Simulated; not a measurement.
# CH₅GaSn: single points with varied inputs, part 2 of 2

Gaussian basis; the settings change from run to run. The steps go on from the part before.

### 7 B2PLYP/def2-mTZVP

This run has multiplicity 3.

in.yaml reads:

```yaml
crystal:
  periodic: [false, false, false]
  atoms:
    - {symbol: C, position_ang: [-0.541236, 0.628786, -0.729254]}
    - {symbol: Ga, position_ang: [0.088754, 2.556837, -0.642752]}
    - {symbol: Sn, position_ang: [0.427553, -0.738345, 0.604757]}
    - {symbol: H, position_ang: [-1.615072, 0.583606, -0.504807]}
    - {symbol: H, position_ang: [-0.401983, 0.235059, -1.744459]}
    - {symbol: H, position_ang: [0.297222, -0.167952, 2.214987]}
    - {symbol: H, position_ang: [2.090940, -0.848695, 0.213280]}
    - {symbol: H, position_ang: [-0.254077, -2.306397, 0.532446]}
basis:
  gaussian: {orbitals: def2-mTZVP}
magnetization: {spin_polarized: true, initial_magnetization: 2}
hamiltonian: {xc: {name: B2PLYP}}
```

Launch:

```bash
$ dft run in.yaml --threads 2 --pin off --events-out ev --progress --plain --max-ram 4352MiB
```

Log:

```text
Functional definition: B2PLYP
  name "B2PLYP"
  cite "Grimme, J. Chem. Phys. 124, 034108 (2006) doi:10.1063/1.2148954"
  cite "Becke, Phys. Rev. A 38, 3098 (1988) doi:10.1103/PhysRevA.38.3098"
  cite "Lee, Yang & Parr, Phys. Rev. B 37, 785 (1988) doi:10.1103/PhysRevB.37.785"
  parameter a = 0.53
  parameter c = 0.27
  exchange = (1 - a)*b88_x + a*exact_x
  correlation = (1 - c)*lyp_c + c*(mp2_os + mp2_ss)
1117 factors; integrals over basis functions are off by at most 1.1e-3 eV
mean field evaluation 1: about -59293.3048 eV, gradient 3.4e1 eV
mean field evaluation 2: about -59293.3051 eV, gradient 3.4e1 eV
mean field evaluation 4: about -59301.2083 eV, gradient 3.5e0 eV
mean field evaluation 8: about -59301.5063 eV, gradient 1.9e-1 eV
mean field evaluation 16: about -59301.5072 eV, gradient 1.1e-2 eV
mean field evaluation 32: about -59301.5003 eV, gradient 1.6e0 eV
mean field evaluation 64: about -59301.5148 eV, gradient 1.1e0 eV
mean field -59301.55073557 eV, -2179.2917934975 hartree, gradient 2.7e-6 eV, S^2 2.009254; 4 other end points of the search recorded, 0 dependent functions left out
14 core orbitals not correlated: weight in the atoms' cores, before any rotation towards them, 1.000 or more for the frozen orbitals, at most 0.000 for the correlated occupied ones
reference -59301.55091474 eV, -2179.2918000817 hartree; 19, 17 occupied and 73, 75 virtual orbitals, 1117 factors
second order -14.82085667 eV of doubles, -0.00000000 eV of singles
Total energy: -59305.55254604 eV, -2179.4388573196 hartree
```

Run time: 31 s. Hardware: 2 threads of Arm Neoverse N1, shared host; peak memory 0.47 GiB.

⟨S²⟩ 2.009.

### 8 wPBEh/def2-TZVPP

Set apart from the defaults: atoms shaken by 0.03 Å.

in.yaml reads:

```yaml
crystal:
  periodic: [false, false, false]
  atoms:
    - {symbol: C, position_ang: [-0.524582, 0.609075, -0.719777]}
    - {symbol: Ga, position_ang: [0.076376, 2.540312, -0.659705]}
    - {symbol: Sn, position_ang: [0.437633, -0.761144, 0.629988]}
    - {symbol: H, position_ang: [-1.637846, 0.568758, -0.468309]}
    - {symbol: H, position_ang: [-0.395658, 0.230386, -1.759678]}
    - {symbol: H, position_ang: [0.290696, -0.147023, 2.227150]}
    - {symbol: H, position_ang: [2.125188, -0.868988, 0.221201]}
    - {symbol: H, position_ang: [-0.213884, -2.344097, 0.530620]}
basis:
  gaussian: {orbitals: def2-TZVPP}
hamiltonian: {xc: {name: wPBEh}}
output: {forces: true}
```

Same command.

Log:

```text
Functional definition: wPBEh
  name "wPBEh"
  cite "Heyd, Scuseria & Ernzerhof, J. Chem. Phys. 118, 8207 (2003) doi:10.1063/1.1564060"
  cite "Krukau, Vydrov, Izmaylov & Scuseria, J. Chem. Phys. 125, 224106 (2006) doi:10.1063/1.2404663"
  cite "Heyd & Scuseria, J. Chem. Phys. 120, 7274 (2004) doi:10.1063/1.1668634"
  cite "Ernzerhof & Perdew, J. Chem. Phys. 109, 3313 (1998) doi:10.1063/1.476928"
  cite "Perdew, Burke & Ernzerhof, Phys. Rev. Lett. 77, 3865 (1996) doi:10.1103/PhysRevLett.77.3865"
  parent pbe
  parameter a = 0.25
  parameter omega = 0.11/bohr
  exchange = wpbe_x - a*pbe_x_sr(omega) + a*exact_x_sr(omega)
  correlation = pbe_c
1349 factors; their error is unknown
109 factors; integrals over basis functions are off by at most 5.1e-7 eV
mean field evaluation 1: about -59309.8369 eV, gradient 6.3e1 eV
mean field evaluation 2: about -59288.1801 eV, gradient 9.7e1 eV
mean field evaluation 4: about -59318.8258 eV, gradient 5.7e0 eV
mean field evaluation 8: about -59319.1402 eV, gradient 3.2e-1 eV
mean field evaluation 16: about -59319.1404 eV, gradient 5.4e-5 eV
mean field -59319.14036188 eV, -2179.9382003418 hartree, gradient 5.4e-5 eV, S^2 0.000000; 0 other end points of the search recorded, 0 dependent functions left out
the calculation of the forces begins
reference -59319.14041208 eV, -2179.9382021864 hartree; 32, 32 occupied and 167, 167 virtual orbitals, 1349 factors
Total energy: -59319.14041208 eV, -2179.9382021864 hartree
Atom 0 at    -0.524582     0.609075    -0.719777 Å, force    -1.102930    -0.250957    -0.113090 eV/Å
Atom 1 at     0.076376     2.540312    -0.659705 Å, force     0.020944     0.083685     0.012468 eV/Å
Atom 2 at     0.437633    -0.761144     0.629988 Å, force     0.295218     0.051806    -0.225050 eV/Å
Atom 3 at    -1.637846     0.568758    -0.468309 Å, force     1.207905     0.026027    -0.351988 eV/Å
Atom 4 at    -0.395658     0.230386    -1.759678 Å, force    -0.116775     0.098832     0.534385 eV/Å
Atom 5 at     0.290696    -0.147023     2.227150 Å, force     0.010712    -0.081640    -0.034892 eV/Å
Atom 6 at     2.125188    -0.868988     0.221201 Å, force    -0.298517     0.031503     0.118115 eV/Å
Atom 7 at    -0.213884    -2.344097     0.530620 Å, force    -0.016558     0.040744     0.060053 eV/Å
Dipole moment:    -0.145234     0.037266    -0.125757 e Å
```

It took 11 s on 2 threads of Arm Neoverse N1, shared host; peak memory 0.57 GiB.

Largest force 1.258 eV/Å, dipole 0.94 D.

### 9 B3LYP/def2-TZVPD

This run has charge +1, multiplicity 2, atoms shaken by 0.03 Å.

in.yaml reads:

```yaml
crystal:
  periodic: [false, false, false]
  atoms:
    - {symbol: C, position_ang: [-0.577168, 0.644908, -0.730070]}
    - {symbol: Ga, position_ang: [0.146081, 2.583941, -0.650461]}
    - {symbol: Sn, position_ang: [0.369180, -0.789814, 0.665262]}
    - {symbol: H, position_ang: [-1.582969, 0.581964, -0.539257]}
    - {symbol: H, position_ang: [-0.389808, 0.226461, -1.802025]}
    - {symbol: H, position_ang: [0.271819, -0.198575, 2.241417]}
    - {symbol: H, position_ang: [2.135445, -0.844996, 0.186403]}
    - {symbol: H, position_ang: [-0.236195, -2.298319, 0.512398]}
basis:
  gaussian: {orbitals: def2-TZVPD}
total_charge: 1
magnetization: {spin_polarized: true, initial_magnetization: 1}
hamiltonian: {xc: {name: B3LYP}}
```

The command is unchanged.

Log:

```text
Functional definition: B3LYP
  name "B3LYP"
  cite "Stephens, Devlin, Chabalowski & Frisch, J. Phys. Chem. 98, 11623 (1994) doi:10.1021/j100096a001"
  cite "Becke, Phys. Rev. A 38, 3098 (1988) doi:10.1103/PhysRevA.38.3098"
  cite "Lee, Yang & Parr, Phys. Rev. B 37, 785 (1988) doi:10.1103/PhysRevB.37.785"
  cite "Vosko, Wilk & Nusair, Can. J. Phys. 58, 1200 (1980) doi:10.1139/p80-159"
  parameter a0 = 0.2
  parameter ax = 0.72
  parameter ac = 0.81
  exchange = (1 - a0 - ax)*slater_x + ax*b88_x + a0*exact_x
  correlation = (1 - ac)*vwn_rpa_c + ac*lyp_c
1312 factors; their error is unknown
mean field evaluation 1: about -59302.3712 eV, gradient 6.4e1 eV
mean field evaluation 2: about -59168.6395 eV, gradient 1.2e2 eV
mean field evaluation 4: about -59322.0102 eV, gradient 1.3e1 eV
mean field evaluation 8: about -59322.6960 eV, gradient 1.7e-1 eV
mean field evaluation 16: about -59322.8765 eV, gradient 2.0e-3 eV
mean field -59322.87650451 eV, -2180.0755010508 hartree, gradient 8.2e-5 eV, S^2 0.757253; 0 other end points of the search recorded, 0 dependent functions left out
reference -59322.87679113 eV, -2180.0755115839 hartree; 32, 31 occupied and 160, 161 virtual orbitals, 1312 factors
Total energy: -59322.87679113 eV, -2180.0755115839 hartree
```

Wall time 19 s (2 threads of Arm Neoverse N1, shared host); peak memory 0.71 GiB.

⟨S²⟩ 0.757.

### 10 HSE06/x2c-TZVPPall

Set apart from the defaults: a point charge of -1.00 e beside it, D3(BJ) with three-body dispersion, high accuracy, the search for lower states set to off.

in.yaml reads:

```yaml
crystal:
  periodic: [false, false, false]
  atoms:
    - {symbol: C, position_ang: [-0.541236, 0.628786, -0.729254]}
    - {symbol: Ga, position_ang: [0.088754, 2.556837, -0.642752]}
    - {symbol: Sn, position_ang: [0.427553, -0.738345, 0.604757]}
    - {symbol: H, position_ang: [-1.615072, 0.583606, -0.504807]}
    - {symbol: H, position_ang: [-0.401983, 0.235059, -1.744459]}
    - {symbol: H, position_ang: [0.297222, -0.167952, 2.214987]}
    - {symbol: H, position_ang: [2.090940, -0.848695, 0.213280]}
    - {symbol: H, position_ang: [-0.254077, -2.306397, 0.532446]}
basis:
  gaussian: {orbitals: x2c-TZVPPall, point_charges: [{charge: -1.00, position_ang: [5.171, 0.435, -0.317]}]}
hamiltonian: {xc: {name: HSE06}, dispersion: d3bjatm}
accuracy: high
scf: {lower_state_search: off}
output: {forces: true}
```

Same command.

Log:

```text
Functional definition: HSE06
  name "HSE06"
  cite "Heyd, Scuseria & Ernzerhof, J. Chem. Phys. 118, 8207 (2003) doi:10.1063/1.1564060"
  cite "Krukau, Vydrov, Izmaylov & Scuseria, J. Chem. Phys. 125, 224106 (2006) doi:10.1063/1.2404663"
  cite "Heyd & Scuseria, J. Chem. Phys. 120, 7274 (2004) doi:10.1063/1.1668634"
  cite "Ernzerhof & Perdew, J. Chem. Phys. 109, 3313 (1998) doi:10.1063/1.476928"
  cite "Perdew, Burke & Ernzerhof, Phys. Rev. Lett. 77, 3865 (1996) doi:10.1103/PhysRevLett.77.3865"
  parent pbe
  parameter a = 0.25
  parameter omega = 0.11/bohr
  # The whole range is PBE's own exchange, as in plane waves. The composition of these papers is wPBEh.
  exchange = pbe_x - a*pbe_x_sr(omega) + a*exact_x_sr(omega)
  correlation = pbe_c
these checks for a lower state are left out or cut short: stability, starts, cluster_reference, orbital_swaps, neighbouring_geometries, increment
3642 factors; integrals over basis functions are off by at most 7.3e-9 eV
124 factors; integrals over basis functions are off by at most 1.3e-9 eV
mean field evaluation 1: about -222062.7892 eV, gradient 6.3e1 eV
mean field evaluation 2: about -222040.7897 eV, gradient 9.8e1 eV
mean field evaluation 4: about -222071.9115 eV, gradient 6.0e0 eV
mean field evaluation 8: about -222072.0030 eV, gradient 2.9e-1 eV
mean field evaluation 16: about -222072.0031 eV, gradient 1.0e-4 eV
mean field -222072.00309331 eV, -8160.9955878692 hartree, gradient 2.3e-8 eV, S^2 0.000000; 0 other end points of the search recorded, 0 dependent functions left out
the calculation of the forces begins
reference -222072.00309705 eV, -8160.9955880065 hartree; 46, 46 occupied and 163, 163 virtual orbitals, 3642 factors
Total energy: -222072.15126796 eV, -8161.0010331871 hartree
Relativity: scalar
Atom 0 at    -0.541236     0.628786    -0.729254 Å, force    -0.133052     0.019100    -0.022746 eV/Å
Atom 1 at     0.088754     2.556837    -0.642752 Å, force     0.005867    -0.037811    -0.001284 eV/Å
Atom 2 at     0.427553    -0.738345     0.604757 Å, force     0.667250     0.012906    -0.103298 eV/Å
Atom 3 at    -1.615072     0.583606    -0.504807 Å, force    -0.020771     0.077817    -0.035076 eV/Å
Atom 4 at    -0.401983     0.235059    -1.744459 Å, force     0.032823     0.005333     0.031631 eV/Å
Atom 5 at     0.297222    -0.167952     2.214987 Å, force    -0.139933     0.014837     0.085591 eV/Å
Atom 6 at     2.090940    -0.848695     0.213280 Å, force    -0.119896     0.004706     0.025318 eV/Å
Atom 7 at    -0.254077    -2.306397     0.532446 Å, force    -0.183377    -0.102827     0.026117 eV/Å
Dipole moment:     0.280969     0.043557    -0.181111 e Å
Checks for a lower state left out: stability, starts, cluster_reference, orbital_swaps, neighbouring_geometries, increment
```

Wall time 49 s (2 threads of Arm Neoverse N1, shared host); peak memory 1.2 GiB.

Largest force 0.675 eV/Å, dipole 1.62 D.

### 11 All runs side by side

```tsv
level	charge	multiplicity	geometry	functions	energy (eV)	time
B3LYP5/def2-mTZVP	0	3	relaxed	106	-59321.525	29 s
B97M-V/def2-TZVPP	0	1	relaxed	199	-59317.453	23 s
RPA/def2-TZVPP	0	1	shaken	199	-59260.973	36 s
r2SCAN/def2-TZVPP	1	2	relaxed	199	-59317.769	45 s
PBEsol/def2-TZVPP	0	1	relaxed	199	-59266.758	4.9 s
B2PLYP/def2-mTZVP	0	3	relaxed	106	-59305.553	31 s
wPBEh/def2-TZVPP	0	1	shaken	199	-59319.140	11 s
B3LYP/def2-TZVPD	1	2	shaken	192	-59322.877	19 s
HSE06/x2c-TZVPPall	0	1	relaxed, point charge	209	-222072.151	49 s
```

### 12 Outcome

The summary covers parts 1 to 2.

| quantity | value |
| --- | --- |
| runs | 9 |
| quickest | PBEsol/def2-TZVPP, 4.9 s |
| slowest | HSE06/x2c-TZVPPall, 49 s |
| spread of total energies, same state and geometry | 50.7 eV |

**Reading.** HSE06/x2c-TZVPPall took 10 times as long as PBEsol/def2-TZVPP. The jobs differ in tasks and options as well as level. 
